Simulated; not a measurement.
# CH4BClO (built from SMILES CB(O)Cl): a barrier at many levels of theory

How high is the barrier of this step (C2–H4 formed, B1–C2 broken, O3–H4 broken), and how far do cheaper methods land from CCSD(T)?

Computed with an electronic-structure code, Gaussian basis. Level: single points in def2-TZVPP on PBE0-D4/def2-TZVP structures.

Levels: SPW92, PBE-D4, BLYP-D4, r2SCAN-D4, B97M-V, PBE0-D4, B3LYP-D4, r2SCAN0-D4, BHLYP-D4, CAM-B3LYP-D4, wB97X-V, wB97M-V, B2PLYP, PBE-QIDH, RPA on PBE, Hartree-Fock, MP2, CCSD, CCSD(T). The reference is CCSD(T) at the basis limit, from triple and quadruple zeta. Zero-point energies come from PBE0-D4 vibrations.

Cores are frozen in the correlated methods. B3LYP uses VWN-RPA correlation. B2PLYP carries no dispersion term here.

42 further runs of the same task are left out: 42 set aside as unsound or not needed.

### Step 1. Start, saddle and end, as given

Charge 0, multiplicity 1. The folders r, ts and p hold the start, the saddle and the end; their coordinates stand in the first inputs.

| pair | r (Å) | ts (Å) | p (Å) |
| --- | --- | --- | --- |
| C2–H4 | 2.652 | 1.303 | 1.090 |
| B1–C2 | 1.564 | 1.817 | 3.536 |
| O3–H4 | 0.961 | 1.422 | 2.930 |

### Step 2. SPW92/def2-TZVPP

r/in.yaml reads:

```yaml
crystal:
  periodic: [false, false, false]
  atoms:
    - {symbol: B, position_ang: [-0.465833, -0.159633, -0.515820]}
    - {symbol: C, position_ang: [0.417148, 0.547111, 0.563826]}
    - {symbol: O, position_ang: [-0.430060, -1.476148, -0.810280]}
    - {symbol: H, position_ang: [0.208497, -1.958780, -0.279041]}
    - {symbol: Cl, position_ang: [-1.621281, 0.796320, -1.456309]}
    - {symbol: H, position_ang: [-0.217569, 1.040894, 1.305189]}
    - {symbol: H, position_ang: [1.013443, 1.339495, 0.102365]}
    - {symbol: H, position_ang: [1.095554, -0.129259, 1.090072]}
basis:
  gaussian: {orbitals: def2-TZVPP}
hamiltonian: {xc: lda}
```

ts/in.yaml reads:

```yaml
crystal:
  periodic: [false, false, false]
  atoms:
    - {symbol: B, position_ang: [-0.628649, -0.352449, -0.730051]}
    - {symbol: C, position_ang: [0.464776, 0.320170, 0.555427]}
    - {symbol: O, position_ang: [-0.461424, -1.606229, -0.873927]}
    - {symbol: H, position_ang: [0.301459, -0.884289, 0.085357]}
    - {symbol: Cl, position_ang: [-1.622027, 0.914354, -1.428233]}
    - {symbol: H, position_ang: [-0.263394, 0.759208, 1.233982]}
    - {symbol: H, position_ang: [1.009893, 1.070279, -0.013357]}
    - {symbol: H, position_ang: [1.199267, -0.221045, 1.170800]}
basis:
  gaussian: {orbitals: def2-TZVPP}
hamiltonian: {xc: lda}
```

p/in.yaml reads:

```yaml
crystal:
  periodic: [false, false, false]
  atoms:
    - {symbol: B, position_ang: [-1.370591, -0.716427, -1.582731]}
    - {symbol: C, position_ang: [0.851950, 0.339366, 0.956879]}
    - {symbol: O, position_ang: [-1.000457, -1.858426, -1.491247]}
    - {symbol: H, position_ang: [0.713703, -0.668004, 0.564713]}
    - {symbol: Cl, position_ang: [-1.895768, 0.873678, -1.718578]}
    - {symbol: H, position_ang: [-0.084616, 0.700919, 1.381832]}
    - {symbol: H, position_ang: [1.170142, 1.006172, 0.155267]}
    - {symbol: H, position_ang: [1.615537, 0.322722, 1.733864]}
basis:
  gaussian: {orbitals: def2-TZVPP}
hamiltonian: {xc: lda}
```

Each run has its own folder and the same command.

On the command line:

```bash
dft run in.yaml --threads 2 --pin off --events-out ev --progress --plain --max-ram 4352MiB
```

Log of r, cut to the lines that bear on the results:

```text
Functional definition: SPW92
  name "SPW92"
  cite "Dirac, Proc. Camb. Phil. Soc. 26, 376 (1930) doi:10.1017/S0305004100016108"
  cite "Slater, Phys. Rev. 81, 385 (1951) doi:10.1103/PhysRev.81.385"
  cite "Perdew & Wang, Phys. Rev. B 45, 13244 (1992) doi:10.1103/PhysRevB.45.13244"
[...]
1030 factors; their error is unknown
[...]
mean field -16279.97658396 eV, -598.2781044961 hartree, gradient 7.1e-5 eV, S^2 0.000000; 0 other end points of the search recorded, 0 dependent functions left out
reference -16279.97661916 eV, -598.2781057898 hartree; 20, 20 occupied and 171, 171 virtual orbitals, 1030 factors
Total energy: -16279.97661916 eV, -598.2781057898 hartree
```

ts printed, cut to the lines that bear on the results:

```text
Functional definition: SPW92
  name "SPW92"
  cite "Dirac, Proc. Camb. Phil. Soc. 26, 376 (1930) doi:10.1017/S0305004100016108"
  cite "Slater, Phys. Rev. 81, 385 (1951) doi:10.1103/PhysRev.81.385"
  cite "Perdew & Wang, Phys. Rev. B 45, 13244 (1992) doi:10.1103/PhysRevB.45.13244"
[...]
1030 factors; their error is unknown
[...]
mean field -16277.59754618 eV, -598.1906764703 hartree, gradient 4.2e-5 eV, S^2 0.000000; 0 other end points of the search recorded, 0 dependent functions left out
reference -16277.59758101 eV, -598.1906777503 hartree; 20, 20 occupied and 171, 171 virtual orbitals, 1030 factors
Total energy: -16277.59758101 eV, -598.1906777503 hartree
```

Output in p, cut to the lines that bear on the results:

```text
Functional definition: SPW92
  name "SPW92"
  cite "Dirac, Proc. Camb. Phil. Soc. 26, 376 (1930) doi:10.1017/S0305004100016108"
  cite "Slater, Phys. Rev. 81, 385 (1951) doi:10.1103/PhysRev.81.385"
  cite "Perdew & Wang, Phys. Rev. B 45, 13244 (1992) doi:10.1103/PhysRevB.45.13244"
[...]
1030 factors; their error is unknown
[...]
mean field -16278.73950862 eV, -598.2326428157 hartree, gradient 3.5e-5 eV, S^2 0.000000; 0 other end points of the search recorded, 0 dependent functions left out
reference -16278.73954843 eV, -598.2326442789 hartree; 20, 20 occupied and 171, 171 virtual orbitals, 1030 factors
Total energy: -16278.73954843 eV, -598.2326442789 hartree
```

Wall times: 0.7 s (r), 0.75 s (ts), 0.7 s (p) on 2 threads of Intel Xeon 6975P-C, shared host.

Barrier 2.379 eV; end less start +1.237 eV.

### Step 3. PBE-D4/def2-TZVPP

Each input of step 2 (r, ts, p) changes in the same lines:

```diff
-hamiltonian: {xc: lda}
+hamiltonian: {xc: pbe, dispersion: d4}
```

Each run has its own folder and the same command.

On the command line:

```bash
dft run in.yaml --threads 2 --pin off --events-out ev --progress --plain --max-ram 4352MiB
```

Output in r, cut to the lines that bear on the results:

```text
Functional definition: PBE
  name "PBE"
  cite "Perdew, Burke & Ernzerhof, Phys. Rev. Lett. 77, 3865 (1996) doi:10.1103/PhysRevLett.77.3865"
  parent pbe
[...]
1030 factors; their error is unknown
[...]
mean field -16343.17369941 eV, -600.6005556525 hartree, gradient 5.9e-5 eV, S^2 0.000000; 0 other end points of the search recorded, 0 dependent functions left out
reference -16343.17373770 eV, -600.6005570595 hartree; 20, 20 occupied and 171, 171 virtual orbitals, 1030 factors
Total energy: -16343.30911527 eV, -600.6055320933 hartree
```

Log of ts, cut to the lines that bear on the results:

```text
Functional definition: PBE
  name "PBE"
  cite "Perdew, Burke & Ernzerhof, Phys. Rev. Lett. 77, 3865 (1996) doi:10.1103/PhysRevLett.77.3865"
  parent pbe
[...]
1030 factors; their error is unknown
[...]
mean field -16340.71075983 eV, -600.5100442922 hartree, gradient 6.2e-5 eV, S^2 0.000000; 0 other end points of the search recorded, 0 dependent functions left out
reference -16340.71079755 eV, -600.5100456783 hartree; 20, 20 occupied and 171, 171 virtual orbitals, 1030 factors
Total energy: -16340.84656211 eV, -600.5150349340 hartree
```

Log of p, cut to the lines that bear on the results:

```text
Functional definition: PBE
  name "PBE"
  cite "Perdew, Burke & Ernzerhof, Phys. Rev. Lett. 77, 3865 (1996) doi:10.1103/PhysRevLett.77.3865"
  parent pbe
[...]
1030 factors; their error is unknown
[...]
mean field -16342.35560065 eV, -600.5704910776 hartree, gradient 4.5e-5 eV, S^2 0.000000; 0 other end points of the search recorded, 0 dependent functions left out
reference -16342.35564354 eV, -600.5704926535 hartree; 20, 20 occupied and 171, 171 virtual orbitals, 1030 factors
Total energy: -16342.46644757 eV, -600.5745646264 hartree
```

Wall times: 1.1 s (r), 1.2 s (ts), 0.95 s (p) on 2 threads of Intel Xeon 6975P-C, shared host.

This gives 2.463 eV for the barrier and +0.843 eV for the step.

### Step 4. BLYP-D4/def2-TZVPP

Each input of step 3 (r, ts, p) changes in the same lines:

```diff
-hamiltonian: {xc: pbe, dispersion: d4}
+hamiltonian: {xc: {name: BLYP}, dispersion: d4}
```

One command serves all of them, each in its own folder.

On the command line:

```bash
dft run in.yaml --threads 2 --pin off --events-out ev --progress --plain --max-ram 4352MiB
```

Log of r, cut to the lines that bear on the results:

```text
Functional definition: BLYP
  name "BLYP"
  cite "Becke, Phys. Rev. A 38, 3098 (1988) doi:10.1103/PhysRevA.38.3098"
  cite "Lee, Yang & Parr, Phys. Rev. B 37, 785 (1988) doi:10.1103/PhysRevB.37.785"
[...]
1030 factors; their error is unknown
[...]
mean field -16351.73695908 eV, -600.9152496406 hartree, gradient 6.7e-5 eV, S^2 0.000000; 0 other end points of the search recorded, 0 dependent functions left out
reference -16351.73729247 eV, -600.9152618925 hartree; 20, 20 occupied and 171, 171 virtual orbitals, 1030 factors
Total energy: -16352.04232596 eV, -600.9264716667 hartree
```

Output in ts, cut to the lines that bear on the results:

```text
Functional definition: BLYP
  name "BLYP"
  cite "Becke, Phys. Rev. A 38, 3098 (1988) doi:10.1103/PhysRevA.38.3098"
  cite "Lee, Yang & Parr, Phys. Rev. B 37, 785 (1988) doi:10.1103/PhysRevB.37.785"
[...]
1030 factors; their error is unknown
[...]
mean field -16349.15327263 eV, -600.8203009152 hartree, gradient 7.1e-5 eV, S^2 0.000000; 0 other end points of the search recorded, 0 dependent functions left out
reference -16349.15359996 eV, -600.8203129443 hartree; 20, 20 occupied and 171, 171 virtual orbitals, 1030 factors
Total energy: -16349.46014215 eV, -600.8315781620 hartree
```

p printed, cut to the lines that bear on the results:

```text
Functional definition: BLYP
  name "BLYP"
  cite "Becke, Phys. Rev. A 38, 3098 (1988) doi:10.1103/PhysRevA.38.3098"
  cite "Lee, Yang & Parr, Phys. Rev. B 37, 785 (1988) doi:10.1103/PhysRevB.37.785"
[...]
1030 factors; their error is unknown
[...]
mean field -16351.19891348 eV, -600.8954768299 hartree, gradient 2.6e-5 eV, S^2 0.000000; 0 other end points of the search recorded, 0 dependent functions left out
reference -16351.19927874 eV, -600.8954902526 hartree; 20, 20 occupied and 171, 171 virtual orbitals, 1030 factors
Total energy: -16351.43535598 eV, -600.9041659314 hartree
```

Times: 1.1 s (r), 1.2 s (ts), 1.1 s (p) on 2 threads of Intel Xeon 6975P-C, shared host.

Barrier 2.582 eV; end less start +0.607 eV.

### Step 5. r2SCAN-D4/def2-TZVPP

Each input of step 4 (r, ts, p) changes in the same lines:

```diff
-hamiltonian: {xc: {name: BLYP}, dispersion: d4}
+hamiltonian: {xc: r2scan, dispersion: d4}
```

The same command starts each run, in its folder.

On the command line:

```bash
dft run in.yaml --threads 2 --pin off --events-out ev --progress --plain --max-ram 4352MiB
```

r printed, cut to the lines that bear on the results:

```text
Functional definition: r2SCAN
  name "r2SCAN"
  cite "Furness, Kaplan, Ning, Perdew & Sun, J. Phys. Chem. Lett. 11, 8208 (2020) doi:10.1021/acs.jpclett.0c02405"
  cite "Furness, Kaplan, Ning, Perdew & Sun, J. Phys. Chem. Lett. 11, 9248 (2020) doi:10.1021/acs.jpclett.0c03077"
  parent r2scan
[...]
1030 factors; their error is unknown
[...]
mean field -16350.24476663 eV, -600.8604125797 hartree, gradient 5.4e-5 eV, S^2 0.000000; 0 other end points of the search recorded, 0 dependent functions left out
reference -16350.24477716 eV, -600.8604129666 hartree; 20, 20 occupied and 171, 171 virtual orbitals, 1030 factors
Total energy: -16350.27709216 eV, -600.8616005211 hartree
```

Log of ts, cut to the lines that bear on the results:

```text
Functional definition: r2SCAN
  name "r2SCAN"
  cite "Furness, Kaplan, Ning, Perdew & Sun, J. Phys. Chem. Lett. 11, 8208 (2020) doi:10.1021/acs.jpclett.0c02405"
  cite "Furness, Kaplan, Ning, Perdew & Sun, J. Phys. Chem. Lett. 11, 9248 (2020) doi:10.1021/acs.jpclett.0c03077"
  parent r2scan
[...]
1030 factors; their error is unknown
[...]
mean field -16347.59704866 eV, -600.7631107391 hartree, gradient 1.6e-5 eV, S^2 0.000000; 0 other end points of the search recorded, 0 dependent functions left out
reference -16347.59705943 eV, -600.7631111347 hartree; 20, 20 occupied and 171, 171 virtual orbitals, 1030 factors
Total energy: -16347.62939758 eV, -600.7642995398 hartree
```

p printed, cut to the lines that bear on the results:

```text
Functional definition: r2SCAN
  name "r2SCAN"
  cite "Furness, Kaplan, Ning, Perdew & Sun, J. Phys. Chem. Lett. 11, 8208 (2020) doi:10.1021/acs.jpclett.0c02405"
  cite "Furness, Kaplan, Ning, Perdew & Sun, J. Phys. Chem. Lett. 11, 9248 (2020) doi:10.1021/acs.jpclett.0c03077"
  parent r2scan
[...]
1030 factors; their error is unknown
[...]
mean field -16349.32535948 eV, -600.8266249902 hartree, gradient 5.0e-5 eV, S^2 0.000000; 0 other end points of the search recorded, 0 dependent functions left out
reference -16349.32537183 eV, -600.8266254439 hartree; 20, 20 occupied and 171, 171 virtual orbitals, 1030 factors
Total energy: -16349.35587500 eV, -600.8277464148 hartree
```

Wall times: 2 s (r), 1.9 s (ts), 1.6 s (p) on 2 threads of Intel Xeon 6975P-C, shared host.

At this level: barrier 2.648 eV, step energy +0.921 eV.

### Step 6. B97M-V/def2-TZVPP

Each input of step 5 (r, ts, p) changes in the same lines:

```diff
-hamiltonian: {xc: r2scan, dispersion: d4}
+hamiltonian: {xc: {name: B97M-V}}
```

The same command starts each run, in its folder.

On the command line:

```bash
dft run in.yaml --threads 2 --pin off --events-out ev --progress --plain --max-ram 4352MiB
```

Log of r, cut to the lines that bear on the results:

```text
Functional definition: B97M-V
  name "B97M-V"
  cite "Mardirossian & Head-Gordon, J. Chem. Phys. 142, 074111 (2015) doi:10.1063/1.4907719"
  cite "Becke, J. Chem. Phys. 107, 8554 (1997) doi:10.1063/1.475007"
  cite "Vydrov & Van Voorhis, J. Chem. Phys. 133, 244103 (2010) doi:10.1063/1.3521275"
  # Of w^i u^j: cxij and so on, Table III.
[...]
  gx(w, u) = cx00 + cx01*u + cx02*u^2 + (cx10 + cx11*u)*w
[...]
  gos(w, u) = cos00 + cos01*u + cos03*u^3 + cos10*w + cos32*w^3*u^2
[...]
      + integral(e_c_pw_mod_opposite_spin*gos(b97_w_opposite, b97_u_opposite)) + vv10(b, c)
1030 factors; their error is unknown
[...]
mean field -16349.73379854 eV, -600.8416348487 hartree, gradient 2.7e-5 eV, S^2 0.000000; 0 other end points of the search recorded, 0 dependent functions left out
reference -16349.73385259 eV, -600.8416368349 hartree; 20, 20 occupied and 171, 171 virtual orbitals, 1030 factors
Total energy: -16349.73385259 eV, -600.8416368349 hartree
```

Output in ts, cut to the lines that bear on the results:

```text
Functional definition: B97M-V
  name "B97M-V"
  cite "Mardirossian & Head-Gordon, J. Chem. Phys. 142, 074111 (2015) doi:10.1063/1.4907719"
  cite "Becke, J. Chem. Phys. 107, 8554 (1997) doi:10.1063/1.475007"
  cite "Vydrov & Van Voorhis, J. Chem. Phys. 133, 244103 (2010) doi:10.1063/1.3521275"
  # Of w^i u^j: cxij and so on, Table III.
[...]
  gx(w, u) = cx00 + cx01*u + cx02*u^2 + (cx10 + cx11*u)*w
[...]
  gos(w, u) = cos00 + cos01*u + cos03*u^3 + cos10*w + cos32*w^3*u^2
[...]
      + integral(e_c_pw_mod_opposite_spin*gos(b97_w_opposite, b97_u_opposite)) + vv10(b, c)
1030 factors; their error is unknown
[...]
mean field -16346.92048454 eV, -600.7382474661 hartree, gradient 2.4e-5 eV, S^2 0.000000; 0 other end points of the search recorded, 0 dependent functions left out
reference -16346.92053907 eV, -600.7382494702 hartree; 20, 20 occupied and 171, 171 virtual orbitals, 1030 factors
Total energy: -16346.92053907 eV, -600.7382494702 hartree
```

p printed, cut to the lines that bear on the results:

```text
Functional definition: B97M-V
  name "B97M-V"
  cite "Mardirossian & Head-Gordon, J. Chem. Phys. 142, 074111 (2015) doi:10.1063/1.4907719"
  cite "Becke, J. Chem. Phys. 107, 8554 (1997) doi:10.1063/1.475007"
  cite "Vydrov & Van Voorhis, J. Chem. Phys. 133, 244103 (2010) doi:10.1063/1.3521275"
  # Of w^i u^j: cxij and so on, Table III.
[...]
  gx(w, u) = cx00 + cx01*u + cx02*u^2 + (cx10 + cx11*u)*w
[...]
  gos(w, u) = cos00 + cos01*u + cos03*u^3 + cos10*w + cos32*w^3*u^2
[...]
      + integral(e_c_pw_mod_opposite_spin*gos(b97_w_opposite, b97_u_opposite)) + vv10(b, c)
1030 factors; their error is unknown
[...]
mean field -16348.87862798 eV, -600.8102079104 hartree, gradient 1.6e-5 eV, S^2 0.000000; 0 other end points of the search recorded, 0 dependent functions left out
reference -16348.87868923 eV, -600.8102101614 hartree; 20, 20 occupied and 171, 171 virtual orbitals, 1030 factors
Total energy: -16348.87868923 eV, -600.8102101614 hartree
```

Times: 4.1 s (r), 3.5 s (ts), 3.1 s (p) on 2 threads of Intel Xeon 6975P-C, shared host.

This gives 2.813 eV for the barrier and +0.855 eV for the step.

[end of part 1 of 4]
